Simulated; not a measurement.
# ScAl: a response run at many settings

The task, for ScAl: relax the cell, tighten the relaxation for response calculations and test how the response depends on the settings, sound and unsound.

Program: an electronic-structure code. Level of theory: DFT LDA, scalar-relativistic, plane waves, PAW. These are calculated values, not measurements.

### 1 The structure to begin with

It takes space group Pm-3m (No. 221, cubic). Conventional cell: a = 3.370 Å, b = 3.370 Å, c = 3.370 Å, α = 90.00°, β = 90.00°, γ = 90.00°. Sc (site symmetry m-3m) has 8 Al at 2.92 Å as nearest neighbours. Al (site symmetry m-3m) is surrounded by 8 Sc at 2.92 Å.

Structure file:

```cif
data_structure
_symmetry_space_group_name_H-M 'P 1'
_symmetry_Int_Tables_number 1
_cell_length_a 3.3703
_cell_length_b 3.3703
_cell_length_c 3.3703
_cell_angle_alpha 90.000
_cell_angle_beta 90.000
_cell_angle_gamma 90.000
_cell_volume 38.28
loop_
_atom_site_label
_atom_site_type_symbol
_atom_site_fract_x
_atom_site_fract_y
_atom_site_fract_z
_atom_site_occupancy
Sc1 Sc 0.50000 0.50000 0.50000 1
Al1 Al 0.00000 0.00000 0.00000 1
```

Source of the structure: the Materials Project (structure only).

### 2 Probe: one point at the start

File input.yaml:

```yaml
crystal:
  lattice:
    - [3.37034897, 0.0, 0.0]
    - [0.0, 3.37034897, 0.0]
    - [0.0, 0.0, 3.37034897]
  atoms:
    - { symbol: Sc, position: [0.5, 0.5, 0.5] }
    - { symbol: Al, position: [0.0, 0.0, 0.0] }
basis:
  ecutwfc: 420
kpoints:
  mp_grid: { grid: [6, 6, 6] }
hamiltonian:
  xc: lda
scf:
  occupations: { method: gaussian, width: 0.1 }
output:
  forces: true
  stress: true
  eigenvalues: true
```

Command:

```console
$ dft run input.yaml --threads 1 --pin off --max-ram 3072MiB --backend cpu --events-out ev --progress --plain --runs-dir out
```

Standard output, cut to the lines that bear on the results:

```text
[...]
SCF converged after 6 iterations
Free energy (F): -2602.840047 eV
[...]
E sigma→0 (E₀):  -2602.837070 eV
Entropy (-TS):   -0.005954 eV (-2.977 meV/atom)
Fermi energy:    9.389190 eV
[...]
--- Forces (eV/Å), atoms counted from 1 ---
  atom   1  Sc     0.00000000     0.00000000     0.00000000
  atom   2  Al    -0.00000000     0.00000000     0.00000000
[...]
--- Stress (GPa, compression-positive) ---
       -4.362405       0.000000       0.000000
        0.000000      -4.362405       0.000000
        0.000000       0.000000      -4.362405
  P = ⅓ Tr σ = -4.3624 GPa (-43.624 kbar)
--- Band table (eV; the first three rows and the last of 20) ---
  k-point 0: bands = ["-39.5793", "-18.4418", "-18.4418", "-18.4418", "0.9553", "8.6929", "8.6929", "12.0152", "12.0152", "12.0152", "13.0893"]
[...]
```

Run time: 0.71 s. Hardware: 1 thread of Intel Xeon Platinum 8375C at 2.90GHz (Ice Lake), shared host; peak memory 0.32 GiB.

Read-out: pressure -4.4 GPa, largest force 0.00 eV/Å, gap on this mesh none (metal). By this gap the next run takes a mesh of 12×12×12.

### 3 Relaxing cell and atoms

input.yaml, as its differences from that of step 2:

```diff
@@ -11,3 +11,3 @@
 kpoints:
-  mp_grid: { grid: [6, 6, 6] }
+  mp_grid: { grid: [12, 12, 12] }
 hamiltonian:
@@ -20 +20,10 @@
   eigenvalues: true
+  write_density: true
+  write_potential: true
+  elf: true
+  volumetric_format: npy
+relax:
+  adjacent_minimum: "off"
+  f_tol: 0.005
+  max_steps: 80
+  cell: { stress_tol: 0.05 }
```

Command:

```console
$ dft run input.yaml --threads 1 --pin off --max-ram 3072MiB --backend cpu --events-out ev --progress --plain --runs-dir out
```

Standard output:

```text
Warning: RAYON_NUM_THREADS=1 ignored (pool sized by the plan → 1); use --threads N
Engine: dft, x86_64-unknown-linux-gnu
Pseudopotentials: kind: paw
Pseudopotential: Sc, paw, valence charge 11, recommended cutoff 420 eV (normal), Sc.paw
Pseudopotential: Al, paw, valence charge 3, recommended cutoff 420 eV (normal), Al.paw
Functional definition: SPW92
  exchange = slater_x
  correlation = pw_c
Crystal: 2 atoms, lattice volume = 38.285 Å³
Basis set: ecut = 420 eV, 739 PW (Γ)
Bands: 11, of which v1, the nominal top of the filled ones, is band 7 counted from 1 (6 counted from 0)
Symmetry: 48 space group operations
Space group: Pm-3m (ITA 221), of the structure as read, at distance tolerance 3.4e-5 Å
k-points: 84 of 1728
Non-local potential: Sc, projectors of the file, l = 0: 3, l = 1: 2, l = 2: 3, l = 3: 1
Non-local potential: Al, projectors of the file, l = 0: 2, l = 1: 2, l = 2: 1
PAW form: soft (Blöchl's): semilocal exchange-correlation on the pseudo side does not see the compensation charge
PAW frozen core: Sc, regenerated for the run's functional, and the local potential with it (the file was generated under x = pbe(κ = 0.804, μ = 0.2195149727645171), c = pbe(β = 0.06672455060314922))
PAW frozen core: Al, regenerated for the run's functional, and the local potential with it (the file was generated under x = pbe(κ = 0.804, μ = 0.2195149727645171), c = pbe(β = 0.06672455060314922))
PAW one-centre angular grid: Sc, 590 points (default); XC on 64 Gauss nodes
PAW one-centre angular grid: Al, 110 points (default); XC on 64 Gauss nodes
Initial density: superposition of atomic densities (neutral atoms: chi_scale 0, normalization atom), corrected by the library's trained network
Initial wavefunctions: pseudopotential atomic-orbital guess
Functional: x = slater, c = lda
SCF iter   1: F=—  HF=-2602.843839 eV  |F-HF|=—  |Δ(HF+E_count)|=         —  Δρ=3.95e-3  dr2=6.59e-3  ethr=1.77e-3  ⟨swp⟩=5.0  Hψ=4901  notcnv=0
preconditioner: auto → none  [metal: Δε(μ)=0.018 eV  Ē_g=4.871 eV  σ=0.100 eV  W_gap=0.10  n_scr=6 (ndim 8)  ℏωp=14.7 eV  f_vac=0.000  D(μ)=0.81/eV (n_scr^D=6)  sad-step TF]
SCF iter   2: F=—  HF=-2602.842860 eV  |F-HF|=—  |Δ(HF+E_count)|=   9.79e-4  Δρ=2.43e-3  dr2=2.18e-3  ethr=4.71e-5  ⟨swp⟩=1.0  Hψ=1596  notcnv=0
SCF iter   3: F=—  HF=-2602.842574 eV  |F-HF|=—  |Δ(HF+E_count)|=   2.86e-4  Δρ=6.14e-4  dr2=2.46e-4  ethr=1.56e-5  ⟨swp⟩=1.9  Hψ=1103  notcnv=0
SCF iter   4: F=—  HF=-2602.842505 eV  |F-HF|=—  |Δ(HF+E_count)|=   6.88e-5  Δρ=1.44e-4  dr2=6.10e-6  ethr=1.75e-6  ⟨swp⟩=2.5  Hψ=1381  notcnv=0
SCF iter   5: F=—  HF=-2602.842506 eV  |F-HF|=—  |Δ(HF+E_count)|=   1.07e-6  Δρ=1.42e-5  dr2=7.81e-8  ethr=4.36e-8  ⟨swp⟩=2.3  Hψ=1201  notcnv=0
SCF iter   6: F=-2602.842506 eV  HF=-2602.842506 eV  |F-HF|=1.56e-10  |Δ(HF+E_count)|=   1.52e-8  Δρ=1.69e-6  dr2=5.51e-10  ethr=5.58e-10  ⟨swp⟩=4.2  Hψ=4430  notcnv=0
SCF 1 converged in 6 iterations: F = -2602.842506 eV  dr2 = 5.51e-10
relax step   1: F+E_penalty+E_count = -2602.84250631 eV  Δ(F+E_penalty+E_count) = +0.000e0 eV  max|allowed force component| = 2.570e-29 eV/Å  Δτ_max = 0.0000 Å  P = -4.369 GPa  Ω = 38.285 Å³  (6 SCF iters, dr2 threshold 1.00e-7 eV, accepted)
Crystal: 2 atoms, lattice volume = 34.775 Å³
Basis set: ecut = 420 eV, 691 PW (Γ)
Initial density: handed on by an earlier stage of this run
Initial wavefunctions: those handed on with the density
iter 1 solved again at ethr=1.20e-5 eV; its pass at ethr=3.10e-3 eV (dr2=1.68e-3 eV) is discarded
SCF iter   1: F=—  HF=-2602.858561 eV  |F-HF|=—  |Δ(HF+E_count)|=         —  Δρ=2.19e-3  dr2=1.71e-3  ethr=1.20e-5  ⟨swp⟩=1.0  Hψ=6533  notcnv=0
preconditioner: auto → none  [metal: Δε(μ)=0.033 eV  Ē_g=5.255 eV  σ=0.100 eV  W_gap=0.18  n_scr=6 (ndim 8)  ℏωp=15.4 eV  f_vac=0.000  D(μ)=0.63/eV (n_scr^D=0)]
SCF iter   2: F=—  HF=-2602.857673 eV  |F-HF|=—  |Δ(HF+E_count)|=   8.88e-4  Δρ=1.04e-3  dr2=3.50e-4  ethr=1.20e-5  ⟨swp⟩=1.1  Hψ=932  notcnv=0
SCF iter   3: F=—  HF=-2602.857467 eV  |F-HF|=—  |Δ(HF+E_count)|=   2.06e-4  Δρ=5.02e-4  dr2=1.31e-4  ethr=2.50e-6  ⟨swp⟩=2.2  Hψ=1213  notcnv=0
SCF iter   4: F=—  HF=-2602.857428 eV  |F-HF|=—  |Δ(HF+E_count)|=   3.93e-5  Δρ=4.34e-5  dr2=7.50e-7  ethr=9.38e-7  ⟨swp⟩=2.5  Hψ=1368  notcnv=0
SCF iter   5: F=-2602.857428 eV  HF=-2602.857428 eV  |F-HF|=5.37e-9  |Δ(HF+E_count)|=   1.47e-7  Δρ=4.78e-6  dr2=1.09e-8  ethr=1.43e-9  ⟨swp⟩=8.0  Hψ=5603  notcnv=0
SCF 2 converged in 5 iterations: F = -2602.857428 eV  dr2 = 1.09e-8
relax step   2: F+E_penalty+E_count = -2602.85742764 eV  Δ(F+E_penalty+E_count) = -1.492e-2 eV  max|allowed force component| = 1.052e-30 eV/Å  Δτ_max = 0.0000 Å  P = +3.767 GPa  Ω = 34.775 Å³  energy of the carried Pulay correction = +6.988e-4 eV  (5 SCF iters, dr2 threshold 2.00e-7 eV, accepted)
Crystal: 2 atoms, lattice volume = 36.316 Å³
iter 1 solved again at ethr=2.57e-6 eV; its pass at ethr=3.10e-3 eV (dr2=3.60e-4 eV) is discarded
SCF iter   1: F=—  HF=-2602.873240 eV  |F-HF|=—  |Δ(HF+E_count)|=         —  Δρ=9.98e-4  dr2=3.59e-4  ethr=2.57e-6  ⟨swp⟩=2.1  Hψ=6560  notcnv=0
preconditioner: auto → none  [metal: Δε(μ)=0.074 eV  Ē_g=5.092 eV  σ=0.100 eV  W_gap=0.36  n_scr=6 (ndim 8)  ℏωp=15.1 eV  f_vac=0.000  D(μ)=0.66/eV (n_scr^D=0)]
SCF iter   2: F=—  HF=-2602.873057 eV  |F-HF|=—  |Δ(HF+E_count)|=   1.83e-4  Δρ=4.78e-4  dr2=7.75e-5  ethr=2.56e-6  ⟨swp⟩=1.0  Hψ=924  notcnv=0
SCF iter   3: F=—  HF=-2602.873007 eV  |F-HF|=—  |Δ(HF+E_count)|=   4.97e-5  Δρ=9.64e-5  dr2=5.11e-6  ethr=5.54e-7  ⟨swp⟩=2.0  Hψ=1081  notcnv=0
SCF iter   4: F=—  HF=-2602.873006 eV  |F-HF|=—  |Δ(HF+E_count)|=   1.33e-6  Δρ=2.13e-5  dr2=2.37e-7  ethr=3.65e-8  ⟨swp⟩=2.9  Hψ=1508  notcnv=0
SCF iter   5: F=-2602.873006 eV  HF=-2602.873006 eV  |F-HF|=1.88e-10  |Δ(HF+E_count)|=   6.55e-8  Δρ=2.37e-6  dr2=8.40e-10  ethr=1.43e-9  ⟨swp⟩=7.3  Hψ=4660  notcnv=0
SCF 3 converged in 5 iterations: F = -2602.873006 eV  dr2 = 8.40e-10
relax step   3: F+E_penalty+E_count = -2602.87300561 eV  Δ(F+E_penalty+E_count) = -1.558e-2 eV  max|allowed force component| = 2.110e-29 eV/Å  Δτ_max = 0.0000 Å  P = -0.325 GPa  Ω = 36.316 Å³  energy of the carried Pulay correction = +3.837e-4 eV  (5 SCF iters, dr2 threshold 2.00e-7 eV, accepted)
Crystal: 2 atoms, lattice volume = 36.189 Å³
iter 1 solved again at ethr=1.31e-8 eV; its pass at ethr=3.10e-3 eV (dr2=1.83e-6 eV) is discarded
SCF iter   1: F=—  HF=-2602.873170 eV  |F-HF|=—  |Δ(HF+E_count)|=         —  Δρ=7.78e-5  dr2=2.20e-6  ethr=1.31e-8  ⟨swp⟩=2.0  Hψ=6236  notcnv=0
preconditioner: auto → none  [metal: Δε(μ)=0.075 eV  Ē_g=5.105 eV  σ=0.100 eV  W_gap=0.36  n_scr=6 (ndim 8)  ℏωp=15.1 eV  f_vac=0.000  D(μ)=0.66/eV (n_scr^D=0)]
SCF iter   2: F=—  HF=-2602.873168 eV  |F-HF|=—  |Δ(HF+E_count)|=   1.18e-6  Δρ=3.71e-5  dr2=4.65e-7  ethr=1.31e-8  ⟨swp⟩=1.0  Hψ=924  notcnv=0
SCF iter   3: F=-2602.873168 eV  HF=-2602.873168 eV  |F-HF|=2.95e-8  |Δ(HF+E_count)|=   3.20e-7  Δρ=7.59e-6  dr2=3.38e-8  ethr=1.43e-9  ⟨swp⟩=7.6  Hψ=5320  notcnv=0
SCF 4 converged in 3 iterations: F = -2602.873168 eV  dr2 = 3.38e-8
relax step   4: F+E_penalty+E_count = -2602.87316800 eV  Δ(F+E_penalty+E_count) = -1.624e-4 eV  max|allowed force component| = 4.273e-30 eV/Å  Δτ_max = 0.0000 Å  P = -0.018 GPa  Ω = 36.189 Å³  energy of the carried Pulay correction = +4.093e-4 eV  (3 SCF iters, dr2 threshold 2.00e-7 eV, accepted)
Initial wavefunctions: pseudopotential atomic-orbital guess (no wavefunctions were taken with the density)
iter 1 solved again at ethr=3.42e-9 eV; its pass at ethr=3.10e-3 eV (dr2=4.79e-7 eV) is discarded
SCF iter   1: F=—  HF=-2602.872863 eV  |F-HF|=—  |Δ(HF+E_count)|=         —  Δρ=3.25e-5  dr2=8.74e-8  ethr=3.42e-9  ⟨swp⟩=3.1  Hψ=7891  notcnv=0
SCF iter   2: F=—  HF=-2602.872863 eV  |F-HF|=—  |Δ(HF+E_count)|=   9.67e-8  Δρ=1.69e-5  dr2=2.68e-8  ethr=6.24e-10  ⟨swp⟩=3.0  Hψ=1536  notcnv=0
SCF iter   3: F=—  HF=-2602.872863 eV  |F-HF|=—  |Δ(HF+E_count)|=   1.80e-8  Δρ=9.95e-6  dr2=3.56e-9  ethr=1.91e-10  ⟨swp⟩=2.6  Hψ=1363  notcnv=0
SCF iter   4: F=—  HF=-2602.872863 eV  |F-HF|=—  |Δ(HF+E_count)|=   1.39e-8  Δρ=2.73e-6  dr2=2.64e-10  ethr=2.55e-11  ⟨swp⟩=1.8  Hψ=1105  notcnv=0
SCF iter   5: F=-2602.872863 eV  HF=-2602.872863 eV  |F-HF|=2.09e-11  |Δ(HF+E_count)|=   1.12e-9  Δρ=3.69e-7  dr2=5.05e-12  ethr=1.00e-12  ⟨swp⟩=3.2  Hψ=3621  notcnv=0
SCF 5 converged in 5 iterations: F = -2602.872863 eV  dr2 = 5.05e-12
relax step   5: F+E_penalty+E_count = -2602.87286325 eV  Δ(F+E_penalty+E_count) = +3.047e-4 eV  max|allowed force component| = 4.215e-30 eV/Å  Δτ_max = 0.0000 Å  P = -0.033 GPa  Ω = 36.189 Å³  stress off target by 3.30e-2 GPa  SCF on the basis re-selected at this cell (its energy is not comparable with the rows above)  (5 SCF iters)
basis re-selected at this cell: Δ(F+E_penalty+E_count) = +3.047e-4 eV, ΔP = -0.015 GPa vs the last step (what re-selecting the basis moved, of the pressure what is left beyond the Pulay correction that the steps carried, after the strain that the cell walked since its last selection, with what the two solves' SCF thresholds leave and, on support functions, any second-order correction that the steps lacked; it is no measure of the basis error at this ecutwfc). This SCF's stress stands 3.30e-2 GPa from its target on what of the cell is left free (relax.cell.stress_tol is 5.00e-2 GPa) and its largest allowed force component is 4.22e-30 eV/Å (relax.f_tol is 5.00e-3 eV/Å): within both
SCF converged after 5 iterations
Free energy (F): -2602.872863 eV
Harris-Foulkes:  -2602.872863 eV  (|F-HF|=2.09e-11)
Internal energy: -2602.869582 eV  (E = F + TS)
E sigma→0 (E₀):  -2602.871223 eV
Entropy (-TS):   -0.003281 eV (-1.640 meV/atom)
Fermi energy:    9.991359 eV
--- Per-component energies (eV) ---
  E_band       = -142.576164
  E_kinetic    = 286.422095
  E_local      = -898.840878  (includes V_loc(G=0)·N_el)
  E_nonlocal   = 98.325741
  E_hartree    = 326.366943
  E_xc         = -143.588869
  E_vxc        = -159.313222  (∫ρ·V_xc dr)
  E_paw        = -1353.839489  (= ΣΔE_a)
  E_vpaw       = -121.903762  (= ΣTr[D̂ρ^β])
  E_aug_tail   = 0.000006  (compensation charges beyond the density's cutoff)
  E_ewald      = -918.075770
  E_core_change = 0.360639  (= ΣΔE_core)
  E_smearing   = -0.003281  (= −TS)
  E_closure    = 0.000000  (closes the sum)
  Σ components = -2602.872863   (vs F -2602.872863, Δ=0.00e0)
--- Forces (eV/Å), atoms counted from 1 ---
  atom   1  Sc     0.00000000    -0.00000000     0.00000000
  atom   2  Al     0.00000000     0.00000000     0.00000000
  max |Σ_I F_I| component: 8.40e-30 eV/Å
--- Stress (GPa, compression-positive) ---
       -0.033008       0.000000      -0.000000
        0.000000      -0.033008      -0.000000
       -0.000000      -0.000000      -0.033008
  P = ⅓ Tr σ = -0.0330 GPa (-0.330 kbar)
--- Band table (eV; the first three rows and the last of 84) ---
  k-point 0: bands = ["-38.7779", "-17.6388", "-17.6388", "-17.6388", "1.3939", "9.2453", "9.2453", "12.8310", "12.8310", "12.8310", "13.9861"]
  k-point 1: bands = ["-38.7766", "-17.6543", "-17.6374", "-17.6374", "1.4981", "9.1570", "9.2983", "12.4985", "12.4985", "12.8472", "13.6933"]
  k-point 2: bands = ["-38.7729", "-17.6965", "-17.6337", "-17.6337", "1.8062", "8.8022", "9.4502", "11.9608", "11.9608", "12.8920", "13.2584"]
  k-point 83: bands = ["-38.7201", "-17.8008", "-17.8008", "-17.8008", "7.3423", "7.3423", "7.3423", "9.7357", "13.1565", "13.1565", "13.1565"]
--- Relaxed structure (4 steps of the walk, 4 accepted, 1 SCFs on fresh bases) ---
  F+E_penalty+E_count = -2602.87286325 eV   max|allowed force component| = 4.215e-30 eV/Å   (the final SCF, on the basis selected at the relaxed cell)
  cell:  # Å, volume = 36.1890 Å³
    - [3.3076961070928337, 8.02470810161348e-35, 3.851859888774472e-34]
    - [-4.333342374871281e-34, 3.3076961070928332, 1.2839532962581572e-34]
    - [-4.49383653690355e-34, 0.0, 3.3076961070928337]
  atoms:
    - { symbol: Sc, position: [0.5, 0.5, 0.5] }
    - { symbol: Al, position: [1.5158372906364733e-47, -2.738118337003451e-35, -2.8571669603511827e-35] }
```

It took 9.9 s on 1 thread of Intel Xeon Platinum 8375C at 2.90GHz (Ice Lake), shared host; peak memory 0.4 GiB.

The steps of the relaxation:

| step | energy from step 1 (eV/cell) | largest force component (eV/Å) | pressure (GPa) | volume (Å³) |
| --- | --- | --- | --- | --- |
| 1 | 0.0000 | 0.0000 | -4.37 | 38.28 |
| 2 | -0.0149 | 0.0000 | 3.77 | 34.77 |
| 3 | -0.0305 | 0.0000 | -0.33 | 36.32 |
| 4 | -0.0307 | 0.0000 | -0.02 | 36.19 |
| 5 | -0.0304 | 0.0000 | -0.03 | 36.19 |

Step 1 is the start. Step 5 repeats the geometry before it on a plane-wave basis chosen anew for that cell, so its energy need not be comparable with the rows above.

|  | before | after | change |
| --- | --- | --- | --- |
| a (Å) | 3.370 | 3.308 | -1.9 % |
| b (Å) | 3.370 | 3.308 | -1.9 % |
| c (Å) | 3.370 | 3.308 | -1.9 % |
| volume (Å³/atom) | 19.14 | 18.09 | -5.5 % |
| shortest distance (Å) | 2.919 | 2.865 | -1.9 % |
| space group (0.01 Å) | Pm-3m | Pm-3m | same |

Forces and stress were held to the start's 48 operations: a distortion of lower symmetry was not tested.

Density in a lattice plane of the grid's cell (edges 3.31 and 3.31 Å, at 0.500 of the third edge), which holds Sc.

Ten even steps from ' ' (0.13 e/Å³) to '@' (7.38 e/Å³):
```
                                                
                                                
                                                
                                                
                      ......                    
                  ..::::::::::..                
                ::--==++++++==--::              
              ..--++##%%%%%%##++--..            
            ..::==**%%@@@@@@%%**==::..          
            ..::==##@@@@@@@@@@##==::..          
            ..::==**%%@@@@@@%%**==::..          
              ..--++##%%%%%%##++--..            
                ::--==++++++==--::              
                  ..::::::::::..                
                      ......                    
                                                
                                                
                                                
                                                
                                                
```
Columns run along the first of these edges and rows up along the second, over one cell in 24 and 20 even steps from the bottom left corner. Atoms in the plane (fractional): Sc at (0.50, 0.50).

ELF in the same plane.

Values, 12 rows by 12 columns:
```
0.73 0.69 0.59 0.43 0.27 0.18 0.16 0.18 0.27 0.43 0.59 0.69
0.65 0.59 0.42 0.21 0.12 0.11 0.12 0.11 0.12 0.21 0.42 0.59
0.53 0.43 0.21 0.11 0.21 0.41 0.50 0.41 0.21 0.11 0.21 0.43
0.39 0.27 0.12 0.21 0.55 0.71 0.72 0.71 0.55 0.21 0.12 0.27
0.30 0.18 0.11 0.41 0.71 0.60 0.41 0.60 0.71 0.41 0.11 0.18
0.27 0.16 0.12 0.50 0.72 0.41 0.12 0.41 0.72 0.50 0.12 0.16
0.30 0.18 0.11 0.41 0.71 0.60 0.41 0.60 0.71 0.41 0.11 0.18
0.39 0.27 0.12 0.21 0.55 0.71 0.72 0.71 0.55 0.21 0.12 0.27
0.53 0.43 0.21 0.11 0.21 0.41 0.50 0.41 0.21 0.11 0.21 0.43
0.65 0.59 0.42 0.21 0.12 0.11 0.12 0.11 0.12 0.21 0.42 0.59
0.73 0.69 0.59 0.43 0.27 0.18 0.16 0.18 0.27 0.43 0.59 0.69
0.76 0.73 0.65 0.53 0.39 0.30 0.27 0.30 0.39 0.53 0.65 0.73
```
Columns run along the first of these edges and rows up along the second, over one cell in 12 and 12 even steps from the bottom left corner. Atoms in the plane (fractional): Sc at (0.50, 0.50).

Both are smooth fields of the valence electrons: close to the nuclei they are not physical.

Outside the cores ELF peaks at 0.78 beside Al, off the lines to its neighbours, 1.2 Å from Al.

(Continued in part 2 of 3.)
